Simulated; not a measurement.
**GeH₉NSi₂: single points with varied inputs**

Aim: run GeH₉NSi₂ under a spread of inputs, and see what each costs and gives.

The runs use an electronic-structure code, Gaussian basis; the settings change from run to run.

## (1) The geometry

The geometry comes from an earlier relaxation with PBE0-D4 in a triple-zeta def2 set; it is a stationary point, not always the lowest conformer.

SMILES `[SiH3][SiH2][NH][GeH3]`, 13 atoms, charge 0, spin multiplicity 1.

Atoms are counted from 1 here; the program's logs count them from 0.

Bond lengths: Si1–Si2 2.343 Å, Si1–H5 1.488 Å, Si1–H6 1.489 Å, Si1–H7 1.491 Å, Si2–N3 1.723 Å, Si2–H8 1.489 Å, Si2–H9 1.496 Å, N3–Ge4 1.841 Å, N3–H10 1.009 Å, Ge4–H11 1.543 Å, Ge4–H12 1.538 Å, Ge4–H13 1.534 Å. Angles: Si2–Si1–H5 111.1°, Si2–Si1–H6 111.0°, Si2–Si1–H7 109.7°, H5–Si1–H6 108.8°, H5–Si1–H7 108.0°, H6–Si1–H7 108.1°, Si1–Si2–N3 110.1°, Si1–Si2–H8 110.6°, Si1–Si2–H9 108.2°, N3–Si2–H8 107.1°, N3–Si2–H9 114.2°, H8–Si2–H9 106.6°, Si2–N3–Ge4 126.9°, Si2–N3–H10 116.9°, Ge4–N3–H10 114.2°, N3–Ge4–H11 111.8°, N3–Ge4–H12 108.1°, N3–Ge4–H13 106.6° and more.

## (2) wB97/6-31G

This run has charge -1, multiplicity 2.

Contents of in.yaml:

```yaml
crystal:
  periodic: [false, false, false]
  atoms:
    - {symbol: Si, position_ang: [-0.385777, 2.535775, -0.213699]}
    - {symbol: Si, position_ang: [-0.895233, 0.258822, -0.000569]}
    - {symbol: N, position_ang: [0.498687, -0.695113, -0.341372]}
    - {symbol: Ge, position_ang: [0.905137, -2.348022, 0.359997]}
    - {symbol: H, position_ang: [0.595387, 2.964237, 0.819977]}
    - {symbol: H, position_ang: [-1.611967, 3.370968, -0.085515]}
    - {symbol: H, position_ang: [0.213688, 2.794156, -1.554369]}
    - {symbol: H, position_ang: [-1.310831, -0.056755, 1.394073]}
    - {symbol: H, position_ang: [-2.071091, -0.040851, -0.875840]}
    - {symbol: H, position_ang: [1.027736, -0.453520, -1.166255]}
    - {symbol: H, position_ang: [0.289272, -3.491197, -0.473087]}
    - {symbol: H, position_ang: [2.435401, -2.498975, 0.369326]}
    - {symbol: H, position_ang: [0.329995, -2.374325, 1.782035]}
basis:
  gaussian: {orbitals: 6-31G}
total_charge: -1
magnetization: {spin_polarized: true, initial_magnetization: 1}
hamiltonian: {xc: {name: wB97}}
```

Command:

```bash
> dft run in.yaml --threads 4 --pin off --events-out ev --progress --plain --max-ram 10444MiB
```

Standard output:

```text
Functional definition: wB97
  name "wB97"
  cite "Chai & Head-Gordon, J. Chem. Phys. 128, 084106 (2008) doi:10.1063/1.2834918"
  cite "Becke, J. Chem. Phys. 107, 8554 (1997) doi:10.1063/1.475007"
  parameter omega = 0.4/bohr
  parameter cx1 = 1.13116
  parameter cx2 = -2.74915
  parameter cx3 = 12.0900
  parameter cx4 = -5.71642
  parameter css1 = -2.55352
  parameter css2 = 11.8926
  parameter css3 = -26.9452
  parameter css4 = 17.0927
  parameter cos1 = 3.99051
  parameter cos2 = -17.0066
  parameter cos3 = 1.07292
  parameter cos4 = 8.88211
  # The coefficients of nought are those of the uniform gas.
  exchange = spin_sum(e_x_unif_sr(omega)*poly(b97_u_x, 1, cx1, cx2, cx3, cx4)) + exact_x_lr(omega)
  correlation = spin_sum(e_c_pw_same_spin*poly(b97_u_same, 1, css1, css2, css3, css4))
      + integral(e_c_pw_opposite_spin*poly(b97_u_opposite, 1, cos1, cos2, cos3, cos4))
952 factors; integrals over basis functions are off by at most 4.3e-4 eV
409 factors; integrals over basis functions are off by at most 1.3e-5 eV
mean field evaluation 1: about -73896.2768 eV, gradient 2.2e1 eV
mean field evaluation 2: about -73896.5857 eV, gradient 2.2e1 eV
mean field evaluation 4: about -73898.3521 eV, gradient 1.0e0 eV
mean field evaluation 8: about -73898.3453 eV, gradient 7.4e-2 eV
mean field evaluation 16: about -73898.3462 eV, gradient 1.6e-3 eV
mean field evaluation 32: about -73898.2201 eV, gradient 1.6e0 eV
mean field -73898.34616734 eV, -2715.7141315516 hartree, gradient 1.9e-5 eV, S^2 0.753248; 6 other end points of the search recorded, 0 dependent functions left out
reference -73898.34616076 eV, -2715.7141313098 hartree; 39, 38 occupied and 43, 44 virtual orbitals, 952 factors
Total energy: -73898.34616076 eV, -2715.7141313098 hartree
```

Run time: 2.4 s. Hardware: 4 threads of AMD EPYC 9R45, shared host; peak memory 0.4 GiB.

⟨S²⟩ 0.753.

## (3) LC-wPBE/aug-cc-pVDZ

This run has multiplicity 3, atoms shaken by 0.03 Å, high accuracy.

Contents of in.yaml:

```yaml
crystal:
  periodic: [false, false, false]
  atoms:
    - {symbol: Si, position_ang: [-0.401616, 2.542848, -0.257763]}
    - {symbol: Si, position_ang: [-0.873167, 0.263581, -0.056018]}
    - {symbol: N, position_ang: [0.527215, -0.684187, -0.332615]}
    - {symbol: Ge, position_ang: [0.874119, -2.333353, 0.358617]}
    - {symbol: H, position_ang: [0.563526, 2.973330, 0.762359]}
    - {symbol: H, position_ang: [-1.635047, 3.388190, -0.070024]}
    - {symbol: H, position_ang: [0.206495, 2.779727, -1.614525]}
    - {symbol: H, position_ang: [-1.293675, -0.045424, 1.406188]}
    - {symbol: H, position_ang: [-2.090610, -0.045036, -0.888758]}
    - {symbol: H, position_ang: [1.034439, -0.462431, -1.159526]}
    - {symbol: H, position_ang: [0.241938, -3.462941, -0.442436]}
    - {symbol: H, position_ang: [2.514189, -2.531076, 0.439030]}
    - {symbol: H, position_ang: [0.356242, -2.411912, 1.780809]}
basis:
  gaussian: {orbitals: aug-cc-pVDZ}
magnetization: {spin_polarized: true, initial_magnetization: 2}
hamiltonian: {xc: {name: LC-wPBE}}
accuracy: high
output: {forces: true}
```

Same command.

Standard output, shortened:

```text
Functional definition: LC-wPBE
  name "LC-wPBE"
  cite "Vydrov & Scuseria, J. Chem. Phys. 125, 234109 (2006) doi:10.1063/1.2409292"
  cite "Heyd & Scuseria, J. Chem. Phys. 120, 7274 (2004) doi:10.1063/1.1668634"
  cite "Ernzerhof & Perdew, J. Chem. Phys. 109, 3313 (1998) doi:10.1063/1.476928"
  cite "Perdew, Burke & Ernzerhof, Phys. Rev. Lett. 77, 3865 (1996) doi:10.1103/PhysRevLett.77.3865"
  parent pbe
[...]
3944 factors; integrals over basis functions are off by at most 4.8e-9 eV
1191 factors; integrals over basis functions are off by at most 2.6e-9 eV
[...]
mean field -73890.52194897 eV, -2715.4265968300 hartree, gradient 2.3e-8 eV, S^2 2.011912; 6 other end points of the search recorded, 0 dependent functions left out
[...]
reference -73890.52194897 eV, -2715.4265968300 hartree; 39, 37 occupied and 155, 157 virtual orbitals, 3944 factors
[...]
Atom 3 at     0.874119    -2.333353     0.358617 Å, force     2.825483    -2.969472     1.838975 eV/Å
Atom 4 at     0.563526     2.973330     0.762359 Å, force     0.341875    -0.017590     0.367928 eV/Å
Atom 5 at    -1.635047     3.388190    -0.070024 Å, force     0.049271    -0.089846    -0.100111 eV/Å
Atom 6 at     0.206495     2.779727    -1.614525 Å, force    -0.230190     0.151752     0.206926 eV/Å
Atom 7 at    -1.293675    -0.045424     1.406188 Å, force     0.422317    -0.119421    -0.855198 eV/Å
Atom 8 at    -2.090610    -0.045036    -0.888758 Å, force     0.350872    -0.083601    -0.173607 eV/Å
Atom 9 at     1.034439    -0.462431    -1.159526 Å, force     1.119233     0.704726    -1.829467 eV/Å
Atom 10 at     0.241938    -3.462941    -0.442436 Å, force    -0.031921     0.158751    -0.278007 eV/Å
Atom 11 at     2.514189    -2.531076     0.439030 Å, force    -1.784533     0.245049    -0.256953 eV/Å
Atom 12 at     0.356242    -2.411912     1.780809 Å, force    -0.153209     0.150858     0.109389 eV/Å
Dipole moment:    -0.046875    -0.253686     0.237977 e Å
```

Run time: 12 s. Hardware: 4 threads of AMD EPYC 9R45, shared host; peak memory 1.8 GiB.

Largest force 4.493 eV/Å, dipole 1.69 D, ⟨S²⟩ 2.012.

## (4) SPW92/def2-SVPD

Set apart from the defaults: the search for lower states set to full.

Contents of in.yaml:

```yaml
crystal:
  periodic: [false, false, false]
  atoms:
    - {symbol: Si, position_ang: [-0.385777, 2.535775, -0.213699]}
    - {symbol: Si, position_ang: [-0.895233, 0.258822, -0.000569]}
    - {symbol: N, position_ang: [0.498687, -0.695113, -0.341372]}
    - {symbol: Ge, position_ang: [0.905137, -2.348022, 0.359997]}
    - {symbol: H, position_ang: [0.595387, 2.964237, 0.819977]}
    - {symbol: H, position_ang: [-1.611967, 3.370968, -0.085515]}
    - {symbol: H, position_ang: [0.213688, 2.794156, -1.554369]}
    - {symbol: H, position_ang: [-1.310831, -0.056755, 1.394073]}
    - {symbol: H, position_ang: [-2.071091, -0.040851, -0.875840]}
    - {symbol: H, position_ang: [1.027736, -0.453520, -1.166255]}
    - {symbol: H, position_ang: [0.289272, -3.491197, -0.473087]}
    - {symbol: H, position_ang: [2.435401, -2.498975, 0.369326]}
    - {symbol: H, position_ang: [0.329995, -2.374325, 1.782035]}
basis:
  gaussian: {orbitals: def2-SVPD}
hamiltonian: {xc: {name: SPW92}}
scf: {lower_state_search: full}
output: {forces: true}
```

Same command.

Standard output, shortened:

```text
Functional definition: SPW92
  name "SPW92"
  cite "Dirac, Proc. Camb. Phil. Soc. 26, 376 (1930) doi:10.1017/S0305004100016108"
  cite "Slater, Phys. Rev. 81, 385 (1951) doi:10.1103/PhysRev.81.385"
  cite "Perdew & Wang, Phys. Rev. B 45, 13244 (1992) doi:10.1103/PhysRevB.45.13244"
[...]
1616 factors; their error is unknown
[...]
mean field -73733.81936251 eV, -2709.6678829943 hartree, gradient 5.5e-5 eV, S^2 0.000000; 0 other end points of the search recorded, 0 dependent functions left out
[...]
reference -73733.81941527 eV, -2709.6678849333 hartree; 38, 38 occupied and 140, 140 virtual orbitals, 1616 factors
Total energy: -73733.81941527 eV, -2709.6678849333 hartree
Atom 0 at    -0.385777     2.535775    -0.213699 Å, force    -0.076078    -0.377481     0.045517 eV/Å
Atom 1 at    -0.895233     0.258822    -0.000569 Å, force    -0.044507     0.438375     0.006113 eV/Å
[...]
Atom 3 at     0.905137    -2.348022     0.359997 Å, force    -0.021669     0.115718    -0.048932 eV/Å
Atom 4 at     0.595387     2.964237     0.819977 Å, force     0.201448     0.081675     0.207394 eV/Å
Atom 5 at    -1.611967     3.370968    -0.085515 Å, force    -0.246838     0.159586     0.018263 eV/Å
Atom 6 at     0.213688     2.794156    -1.554369 Å, force     0.114765     0.048552    -0.266041 eV/Å
Atom 7 at    -1.310831    -0.056755     1.394073 Å, force    -0.073728    -0.080891     0.313178 eV/Å
Atom 8 at    -2.071091    -0.040851    -0.875840 Å, force    -0.258458    -0.058125    -0.192727 eV/Å
Atom 9 at     1.027736    -0.453520    -1.166255 Å, force     0.405122     0.182201    -0.555521 eV/Å
Atom 10 at     0.289272    -3.491197    -0.473087 Å, force    -0.044955    -0.055726    -0.048269 eV/Å
Atom 11 at     2.435401    -2.498975     0.369326 Å, force     0.073232     0.009452    -0.002218 eV/Å
Atom 12 at     0.329995    -2.374325     1.782035 Å, force    -0.051177     0.038104     0.073090 eV/Å
Dipole moment:     0.141282    -0.134890    -0.092608 e Å
```

Run time: 0.6 s. Hardware: 4 threads of AMD EPYC 9R45, shared host; peak memory 0.28 GiB.

Largest force 0.711 eV/Å, dipole 1.04 D.

## (5) LC-wPBE/def2-TZVPD

Set apart from the defaults: atoms shaken by 0.15 Å, density fitting with cc-pVTZ-jkfit.

Contents of in.yaml:

```yaml
crystal:
  periodic: [false, false, false]
  atoms:
    - {symbol: Si, position_ang: [-0.245367, 2.539260, -0.370108]}
    - {symbol: Si, position_ang: [-0.870731, 0.143326, -0.053526]}
    - {symbol: N, position_ang: [0.664608, -0.434973, -0.082398]}
    - {symbol: Ge, position_ang: [1.014265, -2.564828, 0.529210]}
    - {symbol: H, position_ang: [0.547037, 2.941927, 0.903285]}
    - {symbol: H, position_ang: [-1.487294, 3.423075, -0.220227]}
    - {symbol: H, position_ang: [0.211214, 2.968459, -1.708672]}
    - {symbol: H, position_ang: [-1.246232, 0.024006, 1.348851]}
    - {symbol: H, position_ang: [-2.319365, -0.220299, -0.859661]}
    - {symbol: H, position_ang: [1.098569, -0.454892, -1.303616]}
    - {symbol: H, position_ang: [0.360532, -3.728788, -0.750939]}
    - {symbol: H, position_ang: [2.320397, -2.523491, 0.154613]}
    - {symbol: H, position_ang: [0.529844, -2.409113, 1.609631]}
basis:
  gaussian: {orbitals: def2-TZVPD, fitting: {mean_field: cc-pVTZ-jkfit}}
hamiltonian: {xc: {name: LC-wPBE}}
output: {forces: true}
```

The command is unchanged.

Standard output, shortened:

```text
Functional definition: LC-wPBE
  name "LC-wPBE"
  cite "Vydrov & Scuseria, J. Chem. Phys. 125, 234109 (2006) doi:10.1063/1.2409292"
  cite "Heyd & Scuseria, J. Chem. Phys. 120, 7274 (2004) doi:10.1063/1.1668634"
  cite "Ernzerhof & Perdew, J. Chem. Phys. 109, 3313 (1998) doi:10.1063/1.476928"
  cite "Perdew, Burke & Ernzerhof, Phys. Rev. Lett. 77, 3865 (1996) doi:10.1103/PhysRevLett.77.3865"
  parent pbe
[...]
798 factors; integrals over basis functions are off by at most 5.0e-1 eV
798 factors; integrals over basis functions are off by at most 2.4e-3 eV
[...]
mean field -73892.80776726 eV, -2715.5105991029 hartree, gradient 2.7e-5 eV, S^2 0.000000; 0 other end points of the search recorded, 0 dependent functions left out
[...]
reference -73892.80776727 eV, -2715.5105991033 hartree; 38, 38 occupied and 220, 220 virtual orbitals, 798 factors
[...]
Atom 3 at     1.014265    -2.564828     0.529210 Å, force    -0.093954     0.344947   -13.987905 eV/Å
Atom 4 at     0.547037     2.941927     0.903285 Å, force    -0.076058    -0.293327    -1.206705 eV/Å
Atom 5 at    -1.487294     3.423075    -0.220227 Å, force     0.441239    -0.403798    -0.048481 eV/Å
Atom 6 at     0.211214     2.968459    -1.708672 Å, force     0.605904    -0.142654     0.049209 eV/Å
Atom 7 at    -1.246232     0.024006     1.348851 Å, force    -0.353259    -0.103606     0.570388 eV/Å
Atom 8 at    -2.319365    -0.220299    -0.859661 Å, force     2.261397     0.119208     0.783194 eV/Å
Atom 9 at     1.098569    -0.454892    -1.303616 Å, force    -1.760333     0.219165     5.170421 eV/Å
Atom 10 at     0.360532    -3.728788    -0.750939 Å, force     0.694971     1.915826     2.404521 eV/Å
Atom 11 at     2.320397    -2.523491     0.154613 Å, force     4.172099    -0.177828    -0.520952 eV/Å
Atom 12 at     0.529844    -2.409113     1.609631 Å, force    -5.024166     0.887082    11.519066 eV/Å
Dipole moment:     0.441883    -0.910349     0.078330 e Å
```

Wall time 1.6 s (4 threads of AMD EPYC 9R45, shared host); peak memory 0.83 GiB.

Largest force 13.992 eV/Å, dipole 4.88 D.

## (6) B2PLYP/aug-pcseg-2

This run has unrestricted orbitals, atoms shaken by 0.08 Å.

Contents of in.yaml:

```yaml
crystal:
  periodic: [false, false, false]
  atoms:
    - {symbol: Si, position_ang: [-0.242350, 2.507822, -0.217922]}
    - {symbol: Si, position_ang: [-0.927605, 0.244262, 0.067352]}
    - {symbol: N, position_ang: [0.518625, -0.594351, -0.377702]}
    - {symbol: Ge, position_ang: [1.082802, -2.380883, 0.360249]}
    - {symbol: H, position_ang: [0.592112, 3.027397, 0.845522]}
    - {symbol: H, position_ang: [-1.555936, 3.402798, 0.098706]}
    - {symbol: H, position_ang: [0.290529, 2.944368, -1.592990]}
    - {symbol: H, position_ang: [-1.296990, -0.108109, 1.504969]}
    - {symbol: H, position_ang: [-2.097911, -0.054336, -0.874857]}
    - {symbol: H, position_ang: [1.059174, -0.481149, -1.023918]}
    - {symbol: H, position_ang: [0.214296, -3.535560, -0.453594]}
    - {symbol: H, position_ang: [2.422313, -2.581634, 0.518693]}
    - {symbol: H, position_ang: [0.328845, -2.410996, 1.713492]}
basis:
  gaussian: {orbitals: aug-pcseg-2}
magnetization: {spin_polarized: true, initial_magnetization: 0}
hamiltonian: {xc: {name: B2PLYP}}
```

Same command.

Standard output, shortened:

```text
Functional definition: B2PLYP
  name "B2PLYP"
  cite "Grimme, J. Chem. Phys. 124, 034108 (2006) doi:10.1063/1.2148954"
  cite "Becke, Phys. Rev. A 38, 3098 (1988) doi:10.1103/PhysRevA.38.3098"
  cite "Lee, Yang & Parr, Phys. Rev. B 37, 785 (1988) doi:10.1103/PhysRevB.37.785"
[...]
2491 factors; integrals over basis functions are off by at most 8.9e-4 eV
[...]
mean field -73886.18929505 eV, -2715.2673747351 hartree, gradient 3.9e-6 eV, S^2 0.000000; 0 other end points of the search recorded, 0 dependent functions left out
20 core orbitals not correlated: weight in the atoms' cores, before any rotation towards them, 1.000 or more for the frozen orbitals, at most 0.000 for the correlated occupied ones
reference -73886.18955834 eV, -2715.2673844111 hartree; 18, 18 occupied and 374, 374 virtual orbitals, 2491 factors
second order -22.64948041 eV of doubles, -0.00000000 eV of singles
Total energy: -73892.30491806 eV, -2715.4921197354 hartree
```

It took 12 s on 4 threads of AMD EPYC 9R45, shared host; peak memory 2.8 GiB.

⟨S²⟩ 0.000.

## (7) MP2/def2-TZVPP

Options: charge +1, multiplicity 2, a grid of angular degree 11.

Contents of in.yaml:

```yaml
crystal:
  periodic: [false, false, false]
  atoms:
    - {symbol: Si, position_ang: [-0.385777, 2.535775, -0.213699]}
    - {symbol: Si, position_ang: [-0.895233, 0.258822, -0.000569]}
    - {symbol: N, position_ang: [0.498687, -0.695113, -0.341372]}
    - {symbol: Ge, position_ang: [0.905137, -2.348022, 0.359997]}
    - {symbol: H, position_ang: [0.595387, 2.964237, 0.819977]}
    - {symbol: H, position_ang: [-1.611967, 3.370968, -0.085515]}
    - {symbol: H, position_ang: [0.213688, 2.794156, -1.554369]}
    - {symbol: H, position_ang: [-1.310831, -0.056755, 1.394073]}
    - {symbol: H, position_ang: [-2.071091, -0.040851, -0.875840]}
    - {symbol: H, position_ang: [1.027736, -0.453520, -1.166255]}
    - {symbol: H, position_ang: [0.289272, -3.491197, -0.473087]}
    - {symbol: H, position_ang: [2.435401, -2.498975, 0.369326]}
    - {symbol: H, position_ang: [0.329995, -2.374325, 1.782035]}
basis:
  gaussian: {orbitals: def2-TZVPP, final_grid: {core_spheres: 5, valence_spheres: 4, degree: 11}}
total_charge: 1
magnetization: {spin_polarized: true, initial_magnetization: 1}
hamiltonian: {xc: {name: HF}}
correlation: {method: mp2}
output: {forces: true}
```

Same command.

Standard output, shortened:

```text
Functional definition: HF
  name "HF"
  cite "Fock, Z. Phys. 61, 126 (1930) doi:10.1007/BF01340294"
  parent pbe
[...]
1675 factors; integrals over basis functions are off by at most 1.1e-3 eV
[...]
mean field -73816.08458616 eV, -2712.6910742022 hartree, gradient 4.8e-6 eV, S^2 0.768431; 4 other end points of the search recorded, 0 dependent functions left out
20 core orbitals not correlated: weight in the atoms' cores, before any rotation towards them, 1.000 or more for the frozen orbitals, at most 0.000 for the correlated occupied ones
reference -73816.08458616 eV, -2712.6910742022 hartree; 18, 17 occupied and 251, 252 virtual orbitals, 1675 factors
second order -18.46077276 eV of doubles, -0.00000000 eV of singles
[...]
Total energy: -73834.54535892 eV, -2713.3694950879 hartree
Atom 0 at    -0.385777     2.535775    -0.213699 Å, force     0.563496     1.398391    -0.232211 eV/Å
[...]
Atom 3 at     0.905137    -2.348022     0.359997 Å, force     1.131764    -2.572211     1.767618 eV/Å
Atom 4 at     0.595387     2.964237     0.819977 Å, force    -0.197811    -0.334510    -0.120176 eV/Å
Atom 5 at    -1.611967     3.370968    -0.085515 Å, force     0.066116    -0.514957     0.038774 eV/Å
Atom 6 at     0.213688     2.794156    -1.554369 Å, force    -0.131469    -0.307129     0.212010 eV/Å
Atom 7 at    -1.310831    -0.056755     1.394073 Å, force     0.260973    -0.205313    -0.359355 eV/Å
Atom 8 at    -2.071091    -0.040851    -0.875840 Å, force     0.580991    -0.265118    -0.261691 eV/Å
Atom 9 at     1.027736    -0.453520    -1.166255 Å, force     0.274947     0.194028    -0.446737 eV/Å
Atom 10 at     0.289272    -3.491197    -0.473087 Å, force    -0.051690     0.718349    -0.138826 eV/Å
Atom 11 at     2.435401    -2.498975     0.369326 Å, force    -0.427698     0.294170    -0.147155 eV/Å
Atom 12 at     0.329995    -2.374325     1.782035 Å, force     0.046290     0.251624    -0.453337 eV/Å
Dipole moment:     0.029015    -0.034618    -0.317520 e Å
```

It took 14 s on 4 threads of AMD EPYC 9R45, shared host; peak memory 1.3 GiB.

Largest force 3.320 eV/Å, ⟨S²⟩ 0.768.

## (8) HF/cc-pVDZ

This run has multiplicity 3, the search for lower states set to off.

in.yaml, as its differences from that of step 7:

```diff
@@ -17,7 +17,6 @@
 basis:
-  gaussian: {orbitals: def2-TZVPP, final_grid: {core_spheres: 5, valence_spheres: 4, degree: 11}}
-total_charge: 1
-magnetization: {spin_polarized: true, initial_magnetization: 1}
+  gaussian: {orbitals: cc-pVDZ}
+magnetization: {spin_polarized: true, initial_magnetization: 2}
 hamiltonian: {xc: {name: HF}}
-correlation: {method: mp2}
+scf: {lower_state_search: off}
 output: {forces: true}
```

Same command.

Standard output, shortened:

```text
Functional definition: HF
  name "HF"
  cite "Fock, Z. Phys. 61, 126 (1930) doi:10.1007/BF01340294"
  parent pbe
[...]
1216 factors; integrals over basis functions are off by at most 1.0e-3 eV
[...]
mean field -73816.26781206 eV, -2712.6978076298 hartree, gradient 3.6e-6 eV, S^2 2.013113; 0 other end points of the search recorded, 0 dependent functions left out
[...]
reference -73816.26781206 eV, -2712.6978076298 hartree; 39, 37 occupied and 83, 85 virtual orbitals, 1216 factors
Total energy: -73816.26781206 eV, -2712.6978076298 hartree
Atom 0 at    -0.385777     2.535775    -0.213699 Å, force     0.127626     0.003352    -0.172121 eV/Å
Atom 1 at    -0.895233     0.258822    -0.000569 Å, force    -3.796942     3.147579     1.075156 eV/Å
Atom 2 at     0.498687    -0.695113    -0.341372 Å, force     1.212038    -0.208631    -1.215796 eV/Å
[...]
Atom 5 at    -1.611967     3.370968    -0.085515 Å, force    -0.022383     0.127981     0.014556 eV/Å
Atom 6 at     0.213688     2.794156    -1.554369 Å, force    -0.070028     0.151350    -0.000144 eV/Å
Atom 7 at    -1.310831    -0.056755     1.394073 Å, force     0.224758    -0.199837    -0.103840 eV/Å
Atom 8 at    -2.071091    -0.040851    -0.875840 Å, force     0.399307    -0.249377    -0.101446 eV/Å
Atom 9 at     1.027736    -0.453520    -1.166255 Å, force     0.844953     0.668429    -1.206503 eV/Å
Atom 10 at     0.289272    -3.491197    -0.473087 Å, force     0.022460     0.314053     0.022649 eV/Å
Atom 11 at     2.435401    -2.498975     0.369326 Å, force    -0.168679     0.144291    -0.012279 eV/Å
Atom 12 at     0.329995    -2.374325     1.782035 Å, force     0.101679     0.033832    -0.143965 eV/Å
Dipole moment:     0.138402    -0.201302    -0.056053 e Å
Checks for a lower state left out: stability, starts, cluster_reference, orbital_swaps, neighbouring_geometries, increment
```

Wall time 0.8 s (4 threads of AMD EPYC 9R45, shared host); peak memory 0.4 GiB.

Largest force 5.048 eV/Å, dipole 1.20 D, ⟨S²⟩ 2.013.

(Part 1 of 2 ends here.)
